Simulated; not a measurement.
# SiH3Br: single points with varied inputs

How do the results and run time of SiH3Br respond when the settings are drawn wide?

Program: an electronic-structure code, Gaussian basis. Level of theory: the settings change from run to run. These are calculated values, not measurements.

### Step 1. The relaxed structure

The structure was relaxed beforehand with PBE0-D4 in a triple-zeta def2 set.

SMILES `[SiH3]Br`, 5 atoms, charge 0, spin multiplicity 1.

Atoms are counted from 1 here; the program's logs count them from 0.

Bond lengths: Si1–Br2 2.219 Å, Si1–H3 1.481 Å, Si1–H4 1.481 Å, Si1–H5 1.481 Å. Angles: Br2–Si1–H3 108.4°, Br2–Si1–H4 108.4°, Br2–Si1–H5 108.4°, H3–Si1–H4 110.5°, H3–Si1–H5 110.5°, H4–Si1–H5 110.5°.

### Step 2. CCSD(T)/pcseg-2

in.yaml reads:

```yaml
crystal:
  periodic: [false, false, false]
  atoms:
    - {symbol: Si, position_ang: [-0.137371, 0.041368, -0.051466]}
    - {symbol: Br, position_ang: [1.862942, -0.720272, 0.534893]}
    - {symbol: H, position_ang: [-1.054536, -0.119587, 1.099575]}
    - {symbol: H, position_ang: [-0.615852, -0.745957, -1.210421]}
    - {symbol: H, position_ang: [-0.005282, 1.470747, -0.413982]}
basis:
  gaussian: {orbitals: pcseg-2}
hamiltonian: {xc: {name: HF}}
correlation: {method: ccsd_t}
```

Started as:

```bash
dft run in.yaml --threads 4 --pin off --events-out ev --progress --plain --max-ram 10444MiB
```

The program printed:

```text
Functional definition: HF
  name "HF"
  cite "Fock, Z. Phys. 61, 126 (1930) doi:10.1007/BF01340294"
  parent pbe
  exchange = exact_x
  correlation = 0
732 factors; integrals over basis functions are off by at most 8.1e-4 eV
mean field evaluation 1: about -77909.9114 eV, gradient 1.2e1 eV
mean field evaluation 2: about -77909.9939 eV, gradient 1.2e1 eV
mean field evaluation 4: about -77910.7196 eV, gradient 1.8e0 eV
mean field evaluation 8: about -77910.7315 eV, gradient 2.3e-4 eV
mean field evaluation 16: about -77910.6135 eV, gradient 1.7e0 eV
mean field -77910.73151176 eV, -2863.1665732667 hartree, gradient 2.4e-6 eV, S^2 0.000000; 0 other end points of the search recorded, 0 dependent functions left out
14 core orbitals not correlated: weight in the atoms' cores, before any rotation towards them, 1.000 or more for the frozen orbitals, at most 0.000 for the correlated occupied ones
reference -77910.73151176 eV, -2863.1665732667 hartree; 12, 12 occupied and 93, 93 virtual orbitals, 732 factors
second order -9.47246079 eV of doubles, -0.00000000 eV of singles
cycle   1  -10.01111577 eV  change   -5.4e-1 eV  update   6.3e-2
cycle   2  -10.30442916 eV  change   -2.9e-1 eV  update   1.8e-2
cycle   3  -10.32396898 eV  change   -2.0e-2 eV  update   6.2e-3
cycle   4  -10.31969056 eV  change    4.3e-3 eV  update   1.6e-3
cycle   5  -10.32002556 eV  change   -3.4e-4 eV  update   5.1e-4
cycle   6  -10.31984124 eV  change    1.8e-4 eV  update   1.4e-4
cycle   7  -10.31982726 eV  change    1.4e-5 eV  update   3.1e-5
cycle   8  -10.31984415 eV  change   -1.7e-5 eV  update   1.0e-5
perturbative correction -0.33749142 eV, -0.0124025809 hartree
Total energy: -77921.38884733 eV, -2863.5582231252 hartree
```

Run time: 4.2 s. Hardware: 4 threads of Arm Neoverse V1, shared host; peak memory 0.49 GiB.

T1 0.007.

### Step 3. rPW86-PBE/aug-cc-pVDZ

This run has atoms shaken by 0.03 Å, density fitting with def2-universal-jkfit, D3(BJ) dispersion.

in.yaml reads:

```yaml
crystal:
  periodic: [false, false, false]
  atoms:
    - {symbol: Si, position_ang: [-0.164295, 0.066804, 0.002044]}
    - {symbol: Br, position_ang: [1.852664, -0.722077, 0.516686]}
    - {symbol: H, position_ang: [-1.023511, -0.090366, 1.127680]}
    - {symbol: H, position_ang: [-0.656323, -0.730406, -1.239719]}
    - {symbol: H, position_ang: [-0.005939, 1.446053, -0.411037]}
basis:
  gaussian: {orbitals: aug-cc-pVDZ, fitting: {mean_field: def2-universal-jkfit}}
hamiltonian: {xc: {name: rPW86-PBE}, dispersion: d3bj}
output: {forces: true}
```

The command is unchanged.

The program printed:

```text
Functional definition: rPW86-PBE
  name "rPW86-PBE"
  cite "Murray, Lee & Langreth, J. Chem. Theory Comput. 5, 2754 (2009) doi:10.1021/ct900365q"
  cite "Perdew, Burke & Ernzerhof, Phys. Rev. Lett. 77, 3865 (1996) doi:10.1103/PhysRevLett.77.3865"
  parent pbe
  exchange = rpw86_x
  correlation = pbe_c
448 factors; integrals over basis functions are off by at most 3.8e-1 eV
mean field evaluation 1: about -78002.8071 eV, gradient 1.6e1 eV
mean field evaluation 2: about -78003.1021 eV, gradient 1.4e1 eV
mean field evaluation 4: about -78003.8946 eV, gradient 7.2e-1 eV
mean field evaluation 8: about -78003.8954 eV, gradient 3.7e-3 eV
mean field -78003.89542697 eV, -2866.5902840019 hartree, gradient 3.6e-5 eV, S^2 0.000000; 0 other end points of the search recorded, 0 dependent functions left out
the calculation of the forces begins
reference -78003.89554251 eV, -2866.5902882479 hartree; 26, 26 occupied and 64, 64 virtual orbitals, 448 factors
Total energy: -78003.98343429 eV, -2866.5935182112 hartree
Atom 0 at    -0.164295     0.066804     0.002044 Å, force    -0.020927    -0.883835    -1.962082 eV/Å
Atom 1 at     1.852664    -0.722077     0.516686 Å, force     0.701002    -0.277210     0.240178 eV/Å
Atom 2 at    -1.023511    -0.090366     1.127680 Å, force    -0.892832    -0.147267     1.115431 eV/Å
Atom 3 at    -0.656323    -0.730406    -1.239719 Å, force     0.153972     0.352010     0.740776 eV/Å
Atom 4 at    -0.005939     1.446053    -0.411037 Å, force     0.058784     0.956302    -0.134304 eV/Å
Dipole moment:    -0.261206     0.114273    -0.023510 e Å
```

It took 1.9 s on 4 threads of Arm Neoverse V1, shared host.

Largest force 2.152 eV/Å, dipole 1.37 D.

### Step 4. B2GP-PLYP/def2-mTZVPP

Set apart from the defaults: density fitting with cc-pVTZ-jkfit, a grid of angular degree 23, high accuracy.

in.yaml reads:

```yaml
crystal:
  periodic: [false, false, false]
  atoms:
    - {symbol: Si, position_ang: [-0.137371, 0.041368, -0.051466]}
    - {symbol: Br, position_ang: [1.862942, -0.720272, 0.534893]}
    - {symbol: H, position_ang: [-1.054536, -0.119587, 1.099575]}
    - {symbol: H, position_ang: [-0.615852, -0.745957, -1.210421]}
    - {symbol: H, position_ang: [-0.005282, 1.470747, -0.413982]}
basis:
  gaussian: {orbitals: def2-mTZVPP, fitting: {mean_field: cc-pVTZ-jkfit}, final_grid: {core_spheres: 8, valence_spheres: 7, degree: 23}}
hamiltonian: {xc: {name: B2GP-PLYP}}
accuracy: high
output: {forces: true}
```

Same command.

The program printed:

```text
Functional definition: B2GP-PLYP
  name "B2GP-PLYP"
  cite "Karton, Tarnopolsky, Lamère, Schatz & Martin, J. Phys. Chem. A 112, 12868 (2008) doi:10.1021/jp801805p"
  cite "Becke, Phys. Rev. A 38, 3098 (1988) doi:10.1103/PhysRevA.38.3098"
  cite "Lee, Yang & Parr, Phys. Rev. B 37, 785 (1988) doi:10.1103/PhysRevB.37.785"
  parameter a = 0.65
  parameter c = 0.36
  exchange = (1 - a)*b88_x + a*exact_x
  correlation = (1 - c)*lyp_c + c*(mp2_os + mp2_ss)
418 factors; integrals over basis functions are off by at most 2.6e-1 eV
mean field evaluation 1: about -77950.4795 eV, gradient 7.8e0 eV
mean field evaluation 2: about -77950.4790 eV, gradient 7.8e0 eV
mean field evaluation 4: about -77950.7139 eV, gradient 1.4e0 eV
mean field evaluation 8: about -77950.7182 eV, gradient 1.1e-2 eV
mean field evaluation 16: about -77950.7182 eV, gradient 1.0e-7 eV
mean field -77950.71821398 eV, -2864.6360574691 hartree, gradient 1.0e-8 eV, S^2 0.000000; 0 other end points of the search recorded, 0 dependent functions left out
14 core orbitals not correlated: weight in the atoms' cores, before any rotation towards them, 1.000 or more for the frozen orbitals, at most 0.000 for the correlated occupied ones
reference -77950.71822924 eV, -2864.6360580302 hartree; 12, 12 occupied and 52, 52 virtual orbitals, 418 factors
second order -10.31008345 eV of doubles, -0.00000000 eV of singles
the calculation of the forces begins
Total energy: -77954.42985928 eV, -2864.7724579184 hartree
Atom 0 at    -0.137371     0.041368    -0.051466 Å, force    -0.462513     0.176084    -0.135890 eV/Å
Atom 1 at     1.862942    -0.720272     0.534893 Å, force     0.244287    -0.093066     0.071770 eV/Å
Atom 2 at    -1.054536    -0.119587     1.099575 Å, force     0.156755     0.026628    -0.194143 eV/Å
Atom 3 at    -0.615852    -0.745957    -1.210421 Å, force     0.082388     0.132641     0.196486 eV/Å
Atom 4 at    -0.005282     1.470747    -0.413982 Å, force    -0.020917    -0.242287     0.061776 eV/Å
Dipole moment:    -0.284492     0.108328    -0.083390 e Å
```

Run time: 0.8 s. Hardware: 4 threads of Arm Neoverse V1, shared host.

Largest force 0.513 eV/Å, dipole 1.52 D.

### Step 5. B97M-V/def2-mTZVPP

Edit in.yaml of step 4 so:

```diff
@@ -9,5 +9,4 @@
 basis:
-  gaussian: {orbitals: def2-mTZVPP, fitting: {mean_field: cc-pVTZ-jkfit}, final_grid: {core_spheres: 8, valence_spheres: 7, degree: 23}}
-hamiltonian: {xc: {name: B2GP-PLYP}}
-accuracy: high
+  gaussian: {orbitals: def2-mTZVPP}
+hamiltonian: {xc: {name: B97M-V}}
 output: {forces: true}
```

The command is unchanged.

The program printed:

```text
Functional definition: B97M-V
  name "B97M-V"
  cite "Mardirossian & Head-Gordon, J. Chem. Phys. 142, 074111 (2015) doi:10.1063/1.4907719"
  cite "Becke, J. Chem. Phys. 107, 8554 (1997) doi:10.1063/1.475007"
  cite "Vydrov & Van Voorhis, J. Chem. Phys. 133, 244103 (2010) doi:10.1063/1.3521275"
  # Of w^i u^j: cxij and so on, Table III.
  parameter cx00 = 1.000
  parameter cx01 = 1.308
  parameter cx02 = 1.901
  parameter cx10 = 0.416
  parameter cx11 = 3.070
  parameter css00 = 1.000
  parameter css02 = -1.855
  parameter css10 = -5.668
  parameter css32 = -20.497
  parameter css42 = -20.364
  parameter cos00 = 1.000
  parameter cos01 = 1.573
  parameter cos03 = -6.298
  parameter cos10 = 2.535
  parameter cos32 = -6.427
  parameter b = 6.0
  parameter c = 0.01
  gx(w, u) = cx00 + cx01*u + cx02*u^2 + (cx10 + cx11*u)*w
  gss(w, u) = css00 + css02*u^2 + css10*w + (css32*w^3 + css42*w^4)*u^2
  gos(w, u) = cos00 + cos01*u + cos03*u^3 + cos10*w + cos32*w^3*u^2
  exchange = spin_sum(e_x_unif_s*gx(b97_w, b97_u_x))
  correlation = spin_sum(e_c_pw_mod_same_spin*gss(b97_w, b97_u_same))
      + integral(e_c_pw_mod_opposite_spin*gos(b97_w_opposite, b97_u_opposite)) + vv10(b, c)
784 factors; their error is unknown
mean field evaluation 1: about -77958.9571 eV, gradient 9.2e0 eV
mean field evaluation 2: about -77959.1699 eV, gradient 6.0e0 eV
mean field evaluation 4: about -77959.2799 eV, gradient 5.1e-1 eV
mean field evaluation 8: about -77959.2493 eV, gradient 7.7e-2 eV
mean field -77959.24928493 eV, -2864.9495685439 hartree, gradient 6.0e-5 eV, S^2 0.000000; 0 other end points of the search recorded, 0 dependent functions left out
the calculation of the forces begins
reference -77959.24933469 eV, -2864.9495703728 hartree; 26, 26 occupied and 52, 52 virtual orbitals, 784 factors
Total energy: -77959.24933469 eV, -2864.9495703728 hartree
Atom 0 at    -0.137371     0.041368    -0.051466 Å, force    -0.114785     0.043603    -0.033702 eV/Å
Atom 1 at     1.862942    -0.720272     0.534893 Å, force     0.095627    -0.036428     0.028096 eV/Å
Atom 2 at    -1.054536    -0.119587     1.099575 Å, force     0.038549     0.018381    -0.080583 eV/Å
Atom 3 at    -0.615852    -0.745957    -1.210421 Å, force     0.010063     0.058896     0.068847 eV/Å
Atom 4 at    -0.005282     1.470747    -0.413982 Å, force    -0.029453    -0.084452     0.017342 eV/Å
Dipole moment:    -0.230736     0.087859    -0.067631 e Å
```

Run time: 2.1 s. Hardware: 4 threads of Arm Neoverse V1, shared host.

Largest force 0.127 eV/Å, dipole 1.23 D.

### Step 6. RPA/aug-pcseg-2

Options: atoms shaken by 0.03 Å, a grid of angular degree 23, relativity set to scalar.

in.yaml reads:

```yaml
crystal:
  periodic: [false, false, false]
  atoms:
    - {symbol: Si, position_ang: [-0.145955, 0.071333, -0.091415]}
    - {symbol: Br, position_ang: [1.869554, -0.723502, 0.512266]}
    - {symbol: H, position_ang: [-1.013843, -0.085903, 1.140595]}
    - {symbol: H, position_ang: [-0.586436, -0.760016, -1.212262]}
    - {symbol: H, position_ang: [-0.033162, 1.496480, -0.435479]}
basis:
  gaussian: {orbitals: aug-pcseg-2, final_grid: {core_spheres: 8, valence_spheres: 7, degree: 23}}
hamiltonian: {xc: {name: HF}, pseudopotentials: {relativity: scalar}}
correlation: {method: rpa}
```

Same command.

The program printed:

```text
Functional definition: HF
  name "HF"
  cite "Fock, Z. Phys. 61, 126 (1930) doi:10.1007/BF01340294"
  parent pbe
  exchange = exact_x
  correlation = 0
1103 factors; integrals over basis functions are off by at most 3.2e-4 eV
mean field evaluation 1: about -78600.9688 eV, gradient 1.2e1 eV
mean field evaluation 2: about -78601.0618 eV, gradient 1.2e1 eV
mean field evaluation 4: about -78601.7906 eV, gradient 1.9e0 eV
mean field evaluation 8: about -78601.8035 eV, gradient 2.9e-4 eV
mean field -78601.80346596 eV, -2888.5629991581 hartree, gradient 2.2e-6 eV, S^2 0.000000; 0 other end points of the search recorded, 0 dependent functions left out
14 core orbitals not correlated: weight in the atoms' cores, before any rotation towards them, 1.000 or more for the frozen orbitals, at most 0.000 for the correlated occupied ones
reference -78601.80346596 eV, -2888.5629991581 hartree; 12, 12 occupied and 152, 152 virtual orbitals, 1103 factors
Total energy: -78613.82650376 eV, -2889.0048376476 hartree
Relativity: scalar
```

Run time: 1.9 s. Hardware: 4 threads of Arm Neoverse V1, shared host; peak memory 0.37 GiB.

(Continued in part 2 of 2.)
